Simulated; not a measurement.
# Ga2SnSe2: what a guessed cell relaxes into

The task: take a trial cell of Ga2SnSe2 to zero force and stress.

Method: DFT PBE, scalar-relativistic, plane waves, PAW.

## 1. Starting point

It takes space group I4/mmm (No. 139, tetragonal). The conventional cell has a = 4.372 Å, b = 4.372 Å, c = 10.546 Å, α = 90.00°, β = 90.00°, γ = 90.00°. Ga (site symmetry -4m2) is surrounded by 4 Se at 2.53 Å. Sn (site symmetry 4/mmm) has 8 Se at 3.38 Å and 8 Ga at 3.42 Å in its first shell of neighbours. Se (site symmetry 4mm) is surrounded by 4 Ga at 2.53 Å and 1 Se at 2.71 Å and 4 Sn at 3.38 Å.

Coordinates:

```
Ga Sn Se
1.0
    -2.18615    2.18615    5.27305
     2.18615   -2.18615    5.27305
     2.18615    2.18615   -5.27305
Ga Sn Se
2 1 2
Direct
  0.75000 0.25000 0.50000
  0.25000 0.75000 0.50000
  0.00000 0.00000 0.00000
  0.37153 0.37153 0.00000
  0.62847 0.62847 0.00000
```

The cell is invented: species swapped into a database cell of CeP2Ru2 (I4/mmm, No. 139), with Sn on the Ce sites, Se on the P sites and Ga on the Ru sites. Its size is a rough estimate.

## 2. Probe: one point on a coarse mesh

Contents of input.yaml:

```yaml
crystal:
  lattice:
    - [-2.18614849, 2.18614849, 5.27305491]
    - [2.18614849, -2.18614849, 5.27305491]
    - [2.18614849, 2.18614849, -5.27305491]
  atoms:
    - { symbol: Ga, position: [0.75, 0.25, 0.5] }
    - { symbol: Ga, position: [0.25, 0.75, 0.5] }
    - { symbol: Sn, position: [0.0, 0.0, 0.0] }
    - { symbol: Se, position: [0.37153465, 0.37153465, 0.0] }
    - { symbol: Se, position: [0.62846535, 0.62846535, 0.0] }
basis:
  ecutwfc: 420
kpoints:
  mp_grid: { grid: [6, 6, 6] }
hamiltonian:
  xc: pbe
scf:
  occupations: { method: gaussian, width: 0.1 }
  lower_state_search: "off"
output:
  forces: true
  stress: true
  eigenvalues: true
```

Run with:

```sh
dft run input.yaml --threads 1 --pin off --max-ram 2560MiB --backend cpu --events-out ev --progress --plain --runs-dir out
```

Output, shortened:

```text
Warning: RAYON_NUM_THREADS=1 ignored (pool sized by the plan → 1); use --threads N
[...]
Pseudopotentials: kind: paw
Pseudopotential: Ga, paw, valence charge 13, recommended cutoff 420 eV (normal), Ga.paw
Pseudopotential: Sn, paw, valence charge 14, recommended cutoff 420 eV (normal), Sn.paw
Pseudopotential: Se, paw, valence charge 16, recommended cutoff 420 eV (normal), Se.paw
Functional definition: PBE
[...]
Crystal: 5 atoms, lattice volume = 100.805 Å³
Basis set: ecut = 420 eV, 1977 PW (Γ), exchange–correlation on 90×90×90 points (8 copies of the dense FFT grid, shifted against one another)
Bands: 44, of which v1, the nominal top of the filled ones, is band 36 counted from 1 (35 counted from 0)
[...]
SCF converged after 8 iterations
Free energy (F): -24527.172822 eV
[...]
E sigma→0 (E₀):  -24527.165311 eV
Entropy (-TS):   -0.015022 eV (-3.004 meV/atom)
Fermi energy:    11.924147 eV
[...]
--- Forces (eV/Å), atoms counted from 1 ---
  atom   1  Ga     0.00000000    -0.00000000     0.00000000
  atom   2  Ga    -0.00000000     0.00000000     0.00000000
  atom   3  Sn     0.00000000     0.00000000    -0.00000000
  atom   4  Se    -0.00000000     0.00000000    -0.47778422
  atom   5  Se     0.00000000    -0.00000000     0.47778422
[...]
--- Stress (GPa, compression-positive) ---
       13.148593       0.000000       0.000000
        0.000000      13.148593       0.000000
        0.000000      -0.000000      17.252497
  P = ⅓ Tr σ = 14.5166 GPa (145.166 kbar)
--- Band table (eV; the first three rows and the last of 30) ---
[...]
```

It took 14 s on 1 thread of AMD EPYC (Zen 3), shared host; peak memory 0.5 GiB.

From the probe: pressure 14.5 GPa, largest force 0.48 eV/Å, gap on this mesh none (metal). A guess like this is first relaxed loosely on the coarse mesh.

## 3. A loose first relaxation

input.yaml: that of step 2 with these lines changed.

```diff
@@ -24 +24,6 @@
   eigenvalues: true
+relax:
+  adjacent_minimum: "off"
+  f_tol: 0.04
+  max_steps: 70
+  cell: { stress_tol: 0.4 }
```

Run with:

```sh
dft run input.yaml --threads 1 --pin off --max-ram 2560MiB --backend cpu --events-out ev --progress --plain --runs-dir out
```

Output:

```text
Warning: RAYON_NUM_THREADS=1 ignored (pool sized by the plan → 1); use --threads N
Engine: dft, x86_64-unknown-linux-gnu
Pseudopotentials: kind: paw
Pseudopotential: Ga, paw, valence charge 13, recommended cutoff 420 eV (normal), Ga.paw
Pseudopotential: Sn, paw, valence charge 14, recommended cutoff 420 eV (normal), Sn.paw
Pseudopotential: Se, paw, valence charge 16, recommended cutoff 420 eV (normal), Se.paw
Functional definition: PBE
  parameter kappa = 0.804
  parameter beta = 0.06672455060314922
  exchange = pbe_x(kappa = kappa, mu = beta*pi^2/3)
  correlation = pbe_c(beta = beta)
Crystal: 5 atoms, lattice volume = 100.805 Å³
Basis set: ecut = 420 eV, 1977 PW (Γ), exchange–correlation on 90×90×90 points (8 copies of the dense FFT grid, shifted against one another)
Bands: 44, of which v1, the nominal top of the filled ones, is band 36 counted from 1 (35 counted from 0)
Symmetry: 16 space group operations
Space group: I4/mmm (ITA 139), of the structure as read, at distance tolerance 4.7e-5 Å
k-points: 30 of 216
Non-local potential: Ga, projectors of the file, l = 0: 2, l = 1: 2, l = 2: 3, l = 3: 1
Non-local potential: Sn, projectors of the file, l = 0: 2, l = 1: 2, l = 2: 2, l = 3: 2
Non-local potential: Se, projectors of the file, l = 0: 2, l = 1: 2, l = 2: 3, l = 3: 1
PAW form: soft (Blöchl's): semilocal exchange-correlation on the pseudo side does not see the compensation charge
PAW one-centre angular grid: Ga, 590 points (default); XC on 64 Gauss nodes
PAW one-centre angular grid: Sn, 590 points (default); XC on 64 Gauss nodes
PAW one-centre angular grid: Se, 590 points (default); XC on 64 Gauss nodes
Initial density: superposition of atomic densities (neutral atoms: chi_scale 0, normalization atom), corrected by the library's trained network
Initial wavefunctions: pseudopotential atomic-orbital guess
Functional: x = pbe(κ = 0.804, μ = 0.2195149727645171), c = pbe(β = 0.06672455060314922)
SCF iter   1: F=—  HF=-24527.175952 eV  |F-HF|=—  |Δ(HF+E_count)|=         —  Δρ=2.72e-3  dr2=1.27e-2  ethr=1.77e-3  ⟨swp⟩=6.8  Hψ=5348  notcnv=0
preconditioner: auto → Kerker (q_TF=auto, 2.579 Å⁻¹)  [metal: Δε(μ)=0.073 eV  Ē_g=15.984 eV  σ=0.100 eV  W_gap=0.38  n_scr=32 (ndim 8)  ℏωp=26.7 eV  f_vac=0.000  D(μ)=2.90/eV (n_scr^D=14)]
SCF iter   2: F=—  HF=-24527.173648 eV  |F-HF|=—  |Δ(HF+E_count)|=   2.30e-3  Δρ=1.71e-3  dr2=4.71e-3  ethr=1.77e-5  ⟨swp⟩=2.0  Hψ=1841  notcnv=0  defer=1
SCF iter   3: F=—  HF=-24527.173013 eV  |F-HF|=—  |Δ(HF+E_count)|=   6.36e-4  Δρ=5.13e-4  dr2=5.96e-4  ethr=6.55e-6  ⟨swp⟩=2.5  Hψ=1740  notcnv=0  defer=1
SCF iter   4: F=—  HF=-24527.172830 eV  |F-HF|=—  |Δ(HF+E_count)|=   1.83e-4  Δρ=2.46e-4  dr2=9.96e-5  ethr=8.28e-7  ⟨swp⟩=2.0  Hψ=2014  notcnv=0  defer=1
SCF iter   5: F=—  HF=-24527.172829 eV  |F-HF|=—  |Δ(HF+E_count)|=   1.09e-6  Δρ=1.33e-4  dr2=3.37e-5  ethr=1.38e-7  ⟨swp⟩=2.0  Hψ=1972  notcnv=0  defer=1
SCF iter   6: F=—  HF=-24527.172821 eV  |F-HF|=—  |Δ(HF+E_count)|=   7.65e-6  Δρ=5.43e-5  dr2=3.32e-6  ethr=4.68e-8  ⟨swp⟩=2.0  Hψ=1874  notcnv=0  defer=1
SCF iter   7: F=—  HF=-24527.172822 eV  |F-HF|=—  |Δ(HF+E_count)|=   6.39e-7  Δρ=1.78e-5  dr2=2.45e-7  ethr=4.61e-9  ⟨swp⟩=2.0  Hψ=2331  notcnv=0  defer=1
SCF iter   8: F=-24527.172822 eV  HF=-24527.172822 eV  |F-HF|=5.22e-9  |Δ(HF+E_count)|=   2.38e-7  Δρ=7.15e-6  dr2=4.92e-8  ethr=1.39e-10  ⟨swp⟩=8.6  Hψ=5955  notcnv=0
SCF 1 converged in 8 iterations: F = -24527.172822 eV  dr2 = 4.92e-8
relax step   1: F+E_penalty+E_count = -24527.17282167 eV  Δ(F+E_penalty+E_count) = +0.000e0 eV  max|allowed force component| = 4.778e-1 eV/Å  Δτ_max = 0.0000 Å  P = +14.517 GPa  Ω = 100.805 Å³  (8 SCF iters, dr2 threshold 1.00e-7 eV, accepted)
Crystal: 5 atoms, lattice volume = 113.270 Å³
Basis set: ecut = 420 eV, 2203 PW (Γ), exchange–correlation on 90×90×90 points (8 copies of the dense FFT grid, shifted against one another)
Initial density: handed on by an earlier stage of this run
Initial wavefunctions: those handed on with the density
iter 1 solved again at ethr=3.66e-4 eV; its pass at ethr=3.10e-3 eV (dr2=2.64e-1 eV) is discarded
SCF iter   1: F=—  HF=-24528.062359 eV  |F-HF|=—  |Δ(HF+E_count)|=         —  Δρ=9.45e-3  dr2=2.64e-1  ethr=3.66e-4  ⟨swp⟩=1.2  Hψ=7421  notcnv=0
preconditioner: auto → Kerker (q_TF=auto, 2.530 Å⁻¹)  [metal: Δε(μ)=0.058 eV  Ē_g=15.501 eV  σ=0.100 eV  W_gap=0.31  n_scr=32 (ndim 8)  ℏωp=25.2 eV  f_vac=0.000  D(μ)=1.66/eV (n_scr^D=10)]
SCF iter   2: F=—  HF=-24528.012853 eV  |F-HF|=—  |Δ(HF+E_count)|=   4.95e-2  Δρ=5.18e-3  dr2=1.00e-1  ethr=3.66e-4  ⟨swp⟩=2.0  Hψ=1574  notcnv=0
SCF iter   3: F=—  HF=-24527.989154 eV  |F-HF|=—  |Δ(HF+E_count)|=   2.37e-2  Δρ=1.90e-3  dr2=7.78e-3  ethr=1.39e-4  ⟨swp⟩=2.2  Hψ=2645  notcnv=0
SCF iter   4: F=—  HF=-24527.985551 eV  |F-HF|=—  |Δ(HF+E_count)|=   3.60e-3  Δρ=1.25e-3  dr2=2.32e-3  ethr=1.08e-5  ⟨swp⟩=2.0  Hψ=2421  notcnv=0
SCF iter   5: F=—  HF=-24527.985502 eV  |F-HF|=—  |Δ(HF+E_count)|=   4.92e-5  Δρ=4.52e-4  dr2=5.31e-4  ethr=3.22e-6  ⟨swp⟩=2.0  Hψ=2176  notcnv=0
SCF iter   6: F=—  HF=-24527.985236 eV  |F-HF|=—  |Δ(HF+E_count)|=   2.67e-4  Δρ=2.63e-4  dr2=1.15e-4  ethr=7.37e-7  ⟨swp⟩=2.0  Hψ=2391  notcnv=0
SCF iter   7: F=—  HF=-24527.985267 eV  |F-HF|=—  |Δ(HF+E_count)|=   3.16e-5  Δρ=9.81e-5  dr2=1.98e-5  ethr=1.60e-7  ⟨swp⟩=2.0  Hψ=2394  notcnv=0
SCF iter   8: F=—  HF=-24527.985262 eV  |F-HF|=—  |Δ(HF+E_count)|=   4.94e-6  Δρ=2.15e-5  dr2=1.09e-6  ethr=2.75e-8  ⟨swp⟩=2.0  Hψ=2394  notcnv=0
SCF iter   9: F=-24527.985262 eV  HF=-24527.985262 eV  |F-HF|=5.62e-9  |Δ(HF+E_count)|=   1.56e-7  Δρ=7.34e-6  dr2=9.36e-8  ethr=6.94e-10  ⟨swp⟩=6.9  Hψ=5732  notcnv=0
SCF 2 converged in 9 iterations: F = -24527.985262 eV  dr2 = 9.36e-8
relax step   2: F+E_penalty+E_count = -24527.98526243 eV  Δ(F+E_penalty+E_count) = -8.124e-1 eV  max|allowed force component| = 5.587e-2 eV/Å  Δτ_max = 0.0708 Å  P = +5.719 GPa  Ω = 113.270 Å³  energy of the carried Pulay correction = -2.617e-3 eV  (9 SCF iters, dr2 threshold 5.00e-7 eV, accepted)
Crystal: 5 atoms, lattice volume = 122.841 Å³
Basis set: ecut = 420 eV, 2395 PW (Γ), exchange–correlation on 90×90×90 points (8 copies of the dense FFT grid, shifted against one another)
iter 1 solved again at ethr=1.04e-4 eV; its pass at ethr=3.10e-3 eV (dr2=7.45e-2 eV) is discarded
SCF iter   1: F=—  HF=-24528.244829 eV  |F-HF|=—  |Δ(HF+E_count)|=         —  Δρ=4.55e-3  dr2=7.48e-2  ethr=1.04e-4  ⟨swp⟩=2.0  Hψ=7546  notcnv=0
preconditioner: auto → Kerker (q_TF=auto, 2.496 Å⁻¹)  [metal: Δε(μ)=0.050 eV  Ē_g=15.290 eV  σ=0.100 eV  W_gap=0.27  n_scr=32 (ndim 8)  ℏωp=24.2 eV  f_vac=0.000  D(μ)=1.57/eV (n_scr^D=10)]
SCF iter   2: F=—  HF=-24528.231310 eV  |F-HF|=—  |Δ(HF+E_count)|=   1.35e-2  Δρ=2.49e-3  dr2=2.92e-2  ethr=1.04e-4  ⟨swp⟩=1.2  Hψ=1333  notcnv=0
SCF iter   3: F=—  HF=-24528.224994 eV  |F-HF|=—  |Δ(HF+E_count)|=   6.32e-3  Δρ=1.06e-3  dr2=3.01e-3  ethr=4.06e-5  ⟨swp⟩=2.0  Hψ=2573  notcnv=0
SCF iter   4: F=—  HF=-24528.223692 eV  |F-HF|=—  |Δ(HF+E_count)|=   1.30e-3  Δρ=6.63e-4  dr2=8.69e-4  ethr=4.18e-6  ⟨swp⟩=2.0  Hψ=2399  notcnv=0
SCF iter   5: F=—  HF=-24528.223666 eV  |F-HF|=—  |Δ(HF+E_count)|=   2.61e-5  Δρ=2.44e-4  dr2=1.82e-4  ethr=1.21e-6  ⟨swp⟩=2.0  Hψ=2235  notcnv=0
SCF iter   6: F=—  HF=-24528.223601 eV  |F-HF|=—  |Δ(HF+E_count)|=   6.48e-5  Δρ=1.63e-4  dr2=3.73e-5  ethr=2.53e-7  ⟨swp⟩=2.0  Hψ=2399  notcnv=0
SCF iter   7: F=—  HF=-24528.223602 eV  |F-HF|=—  |Δ(HF+E_count)|=   1.41e-6  Δρ=5.48e-5  dr2=6.81e-6  ethr=5.18e-8  ⟨swp⟩=2.0  Hψ=2404  notcnv=0
SCF iter   8: F=-24528.223601 eV  HF=-24528.223601 eV  |F-HF|=3.66e-8  |Δ(HF+E_count)|=   1.22e-6  Δρ=1.25e-5  dr2=3.73e-7  ethr=6.94e-10  ⟨swp⟩=5.3  Hψ=6989  notcnv=0
SCF 3 converged in 8 iterations: F = -24528.223601 eV  dr2 = 3.73e-7
relax step   3: F+E_penalty+E_count = -24528.22360129 eV  Δ(F+E_penalty+E_count) = -2.383e-1 eV  max|allowed force component| = 1.226e-2 eV/Å  Δτ_max = 0.0276 Å  P = +1.514 GPa  Ω = 122.841 Å³  energy of the carried Pulay correction = -4.430e-3 eV  (8 SCF iters, dr2 threshold 5.00e-7 eV, accepted)
[... 13 lines left out ...]
relax step   4: F+E_penalty+E_count = -24528.26211402 eV  Δ(F+E_penalty+E_count) = -3.851e-2 eV  max|allowed force component| = 6.980e-2 eV/Å  Δτ_max = 0.0145 Å  P = +0.309 GPa  Ω = 126.845 Å³  energy of the carried Pulay correction = -5.144e-3 eV  (8 SCF iters, dr2 threshold 5.00e-7 eV, accepted)
[... 12 lines left out ...]
relax step   5: F+E_penalty+E_count = -24528.26466914 eV  Δ(F+E_penalty+E_count) = -2.555e-3 eV  max|allowed force component| = 1.129e-1 eV/Å  Δτ_max = 0.0384 Å  P = -0.227 GPa  Ω = 127.692 Å³  energy of the carried Pulay correction = -5.292e-3 eV  (7 SCF iters, dr2 threshold 5.00e-7 eV, accepted)
[... 10 lines left out ...]
relax step   6: F+E_penalty+E_count = -24528.26753085 eV  Δ(F+E_penalty+E_count) = -2.862e-3 eV  max|allowed force component| = 5.745e-3 eV/Å  Δτ_max = 0.0200 Å  P = +0.007 GPa  Ω = 127.532 Å³  energy of the carried Pulay correction = -5.264e-3 eV  (6 SCF iters, dr2 threshold 5.00e-7 eV, accepted)
[... 13 lines left out ...]
relax step   7: F+E_penalty+E_count = -24528.28427464 eV  Δ(F+E_penalty+E_count) = -1.674e-2 eV  max|allowed force component| = 3.132e-3 eV/Å  Δτ_max = 0.0000 Å  P = +0.246 GPa  Ω = 127.532 Å³  stress off target by 4.80e-1 GPa  SCF on the basis re-selected at this cell (its energy is not comparable with the rows above)  (8 SCF iters)
[... 11 lines left out ...]
relax step   8: F+E_penalty+E_count = -24528.28610888 eV  Δ(F+E_penalty+E_count) = -1.834e-3 eV  max|allowed force component| = 2.425e-3 eV/Å  Δτ_max = 0.0028 Å  P = +0.082 GPa  Ω = 128.224 Å³  energy of the carried Pulay correction = -1.064e-4 eV  (5 SCF iters, dr2 threshold 5.00e-7 eV, accepted)
iter 1 solved again at ethr=1.90e-7 eV; its pass at ethr=3.10e-3 eV (dr2=1.37e-4 eV) is discarded
SCF iter   1: F=—  HF=-24528.284494 eV  |F-HF|=—  |Δ(HF+E_count)|=         —  Δρ=3.25e-4  dr2=3.13e-6  ethr=1.90e-7  ⟨swp⟩=2.8  Hψ=8343  notcnv=0
preconditioner: auto → Kerker (q_TF=auto, 2.478 Å⁻¹)  [metal: Δε(μ)=0.025 eV  Ē_g=15.199 eV  σ=0.100 eV  W_gap=0.14  n_scr=32 (ndim 8)  ℏωp=23.6 eV  f_vac=0.000  D(μ)=1.58/eV (n_scr^D=10)]
SCF iter   2: F=—  HF=-24528.285774 eV  |F-HF|=—  |Δ(HF+E_count)|=   1.28e-3  Δρ=1.65e-4  dr2=9.47e-7  ethr=4.34e-9  ⟨swp⟩=2.0  Hψ=1965  notcnv=0
SCF iter   3: F=—  HF=-24528.286200 eV  |F-HF|=—  |Δ(HF+E_count)|=   4.26e-4  Δρ=2.57e-5  dr2=1.57e-7  ethr=1.32e-9  ⟨swp⟩=2.0  Hψ=1950  notcnv=0
SCF iter   4: F=—  HF=-24528.286209 eV  |F-HF|=—  |Δ(HF+E_count)|=   9.58e-6  Δρ=3.51e-6  dr2=5.70e-8  ethr=2.18e-10  ⟨swp⟩=2.0  Hψ=1762  notcnv=0
SCF iter   5: F=—  HF=-24528.286209 eV  |F-HF|=—  |Δ(HF+E_count)|=   3.51e-9  Δρ=1.82e-6  dr2=1.60e-8  ethr=7.91e-11  ⟨swp⟩=1.9  Hψ=1388  notcnv=0
SCF iter   6: F=-24528.286209 eV  HF=-24528.286209 eV  |F-HF|=3.06e-10  |Δ(HF+E_count)|=   5.63e-9  Δρ=5.00e-7  dr2=6.04e-10  ethr=4.44e-12  ⟨swp⟩=3.0  Hψ=5052  notcnv=0
SCF 9 converged in 6 iterations: F = -24528.286209 eV  dr2 = 6.04e-10
relax step   9: F+E_penalty+E_count = -24528.28620939 eV  Δ(F+E_penalty+E_count) = -1.005e-4 eV  max|allowed force component| = 2.363e-3 eV/Å  Δτ_max = 0.0000 Å  P = +0.081 GPa  Ω = 128.224 Å³  stress off target by 1.58e-1 GPa  SCF on the basis re-selected at this cell (its energy is not comparable with the rows above)  (6 SCF iters)
basis re-selected at this cell: Δ(F+E_penalty+E_count) = -1.005e-4 eV, ΔP = -0.001 GPa vs the last step (what re-selecting the basis moved, of the pressure what is left beyond the Pulay correction that the steps carried, after the strain that the cell walked since its last selection, with what the two solves' SCF thresholds leave and, on support functions, any second-order correction that the steps lacked; it is no measure of the basis error at this ecutwfc). This SCF's stress stands 1.58e-1 GPa from its target on what of the cell is left free (relax.cell.stress_tol is 4.00e-1 GPa) and its largest allowed force component is 2.36e-3 eV/Å (relax.f_tol is 4.00e-2 eV/Å): within both
SCF converged after 6 iterations
Free energy (F): -24528.286209 eV
Harris-Foulkes:  -24528.286209 eV  (|F-HF|=3.06e-10)
Internal energy: -24528.278337 eV  (E = F + TS)
E sigma→0 (E₀):  -24528.282273 eV
Entropy (-TS):   -0.007873 eV (-1.575 meV/atom)
Fermi energy:    8.290148 eV
--- Per-component energies (eV) ---
  E_band       = -1016.126501
  E_kinetic    = 646.837516
  E_local      = -10200.467813  (includes V_loc(G=0)·N_el)
  E_nonlocal   = -377.852544
  E_hartree    = 5023.192272
  E_xc         = -728.145185
  E_vxc        = -405.931148  (∫ρ·V_xc dr)
  E_paw        = -11927.399661  (= ΣΔE_a)
  E_vpaw       = -725.096395  (= ΣTr[D̂ρ^β])
  E_aug_tail   = -0.001465  (compensation charges beyond the density's cutoff)
  E_ewald      = -6964.441456
  E_smearing   = -0.007873  (= −TS)
  E_closure    = 0.000000  (closes the sum)
  Σ components = -24528.286209   (vs F -24528.286209, Δ=0.00e0)
--- Forces (eV/Å), atoms counted from 1 ---
  atom   1  Ga    -0.00000000     0.00000000     0.00000000
  atom   2  Ga     0.00000000     0.00000000     0.00000000
  atom   3  Sn     0.00000000     0.00000000     0.00000000
  atom   4  Se    -0.00000000    -0.00000000    -0.00236285
  atom   5  Se    -0.00000000    -0.00000000     0.00236285
  max |Σ_I F_I| component: 6.07e-18 eV/Å
--- Stress (GPa, compression-positive) ---
        0.042122       0.000000       0.000000
        0.000000       0.042122       0.000000
        0.000000       0.000000       0.158395
  P = ⅓ Tr σ = 0.0809 GPa (0.809 kbar)
--- Band table (eV; the first three rows and the last of 30) ---
  k-point 0: bands = ["-40.1050", "-40.1050", "-40.1037", "-40.1036", "-40.0706", "-40.0706", "-40.0704", "-40.0704", "-40.0582", "-40.0568", "-13.6792", "-13.6726", "-13.6176", "-13.6176", "-13.6009", "-6.9777", "-6.8059", "-6.7751", "-6.7501", "-6.7501", "-6.6947", "-6.6947", "-6.6767", "-6.6601", "-6.6156", "-6.0601", "-4.7097", "1.2680", "1.8447", "3.8896", "3.8896", "4.9116", "5.1221", "5.1221", "5.8537", "7.8178", "8.3418", "9.7193", "9.7821", "9.7821", "12.1511", "12.1511", "13.3319", "14.7077"]
  k-point 1: bands = ["-40.1050", "-40.1050", "-40.1037", "-40.1036", "-40.0706", "-40.0706", "-40.0704", "-40.0703", "-40.0582", "-40.0568", "-13.6773", "-13.6734", "-13.6181", "-13.6180", "-13.6002", "-6.9458", "-6.8208", "-6.7884", "-6.7351", "-6.7290", "-6.7172", "-6.6925", "-6.6887", "-6.6733", "-6.6369", "-5.8393", "-4.7288", "1.2386", "1.6320", "2.4894", "3.5033", "4.6286", "5.3200", "6.5618", "6.8919", "7.4812", "7.9710", "9.3639", "10.2021", "11.0794", "11.4196", "12.1752", "12.5124", "13.0261"]
  k-point 2: bands = ["-40.1049", "-40.1049", "-40.1037", "-40.1036", "-40.0707", "-40.0706", "-40.0704", "-40.0703", "-40.0582", "-40.0568", "-13.6752", "-13.6734", "-13.6187", "-13.6187", "-13.5987", "-6.8933", "-6.8783", "-6.7693", "-6.7403", "-6.7307", "-6.7199", "-6.6973", "-6.6862", "-6.6807", "-6.6510", "-5.3722", "-4.7971", "0.7642", "1.3972", "2.1259", "3.6193", "3.8468", "3.8870", "5.9102", "8.5754", "8.8240", "9.1431", "9.2748", "9.3658", "10.8602", "10.9161", "12.5257", "12.8132", "13.6388"]
  k-point 29: bands = ["-40.1050", "-40.1049", "-40.1036", "-40.1036", "-40.0707", "-40.0707", "-40.0703", "-40.0703", "-40.0583", "-40.0568", "-13.6793", "-13.6726", "-13.6176", "-13.6176", "-13.6009", "-6.9970", "-6.8059", "-6.7708", "-6.7496", "-6.7496", "-6.6948", "-6.6948", "-6.6767", "-6.6603", "-6.6156", "-5.7954", "-5.0839", "1.2169", "2.4695", "3.6075", "3.6075", "4.8589", "5.4110", "5.6776", "5.6776", "7.4278", "9.4518", "9.6452", "9.6452", "10.3977", "11.0337", "11.8942", "11.8942", "13.4508"]
--- Relaxed structure (7 steps of the walk, 7 accepted, 2 SCFs on fresh bases) ---
  F+E_penalty+E_count = -24528.28620939 eV   max|allowed force component| = 2.363e-3 eV/Å   (the final SCF, on the basis selected at the relaxed cell)
  cell:  # Å, volume = 128.2242 Å³
    - [-2.2888608431175714, 2.2888608431175714, 6.11887117238359]
    - [2.2888608431175714, -2.2888608431175714, 6.11887117238359]
    - [2.2888608431175714, 2.2888608431175714, -6.11887117238359]
  atoms:
    - { symbol: Ga, position: [0.75, 0.24999999999999997, 0.5] }
    - { symbol: Ga, position: [0.24999999999999997, 0.75, 0.5] }
    - { symbol: Sn, position: [3.125298959153009e-19, 3.125298959153007e-19, -1.7519590874740682e-34] }
    - { symbol: Se, position: [0.36283235570072997, 0.36283235570072997, -1.216210895816667e-34] }
    - { symbol: Se, position: [0.6371676442992699, 0.6371676442992699, -7.04536079614211e-35] }
```

It took 2.6 min on 1 thread of AMD EPYC (Zen 3), shared host; peak memory 0.56 GiB.

Relaxation path:

```
step  energy from step 1 (eV/cell)  largest force component (eV/Å)  pressure (GPa)  volume (Å³)
   1                        0.0000                          0.4778           14.52       100.80
   2                       -0.8124                          0.0559            5.72       113.27
   3                       -1.0508                          0.0123            1.51       122.84
   4                       -1.0893                          0.0698            0.31       126.85
   5                       -1.0918                          0.1129           -0.23       127.69
   6                       -1.0947                          0.0057            0.01       127.53
   7                       -1.1115                          0.0031            0.25       127.53
   8                       -1.1133                          0.0024            0.08       128.22
   9                       -1.1134                          0.0024            0.08       128.22
```

Step 1 is the start. Steps 7, 9 each repeat the geometry before them on a plane-wave basis chosen anew, so the energy can jump there without any move.

Lengths and angles in the start's conventional setting:

|  | before | after | change |
| --- | --- | --- | --- |
| a (Å) | 4.372 | 4.578 | +4.7 % |
| b (Å) | 4.372 | 4.578 | +4.7 % |
| c (Å) | 10.546 | 12.238 | +16.0 % |
| volume (Å³/atom) | 20.16 | 25.64 | +27.2 % |
| shortest distance (Å) | 2.534 | 2.673 | +5.5 % |
| space group (0.01 Å) | I4/mmm | I4/mmm | same |


The run keeps the 16 symmetry operations of the start, so it could not have lowered the symmetry.

(Part 1 of 3 ends here.)
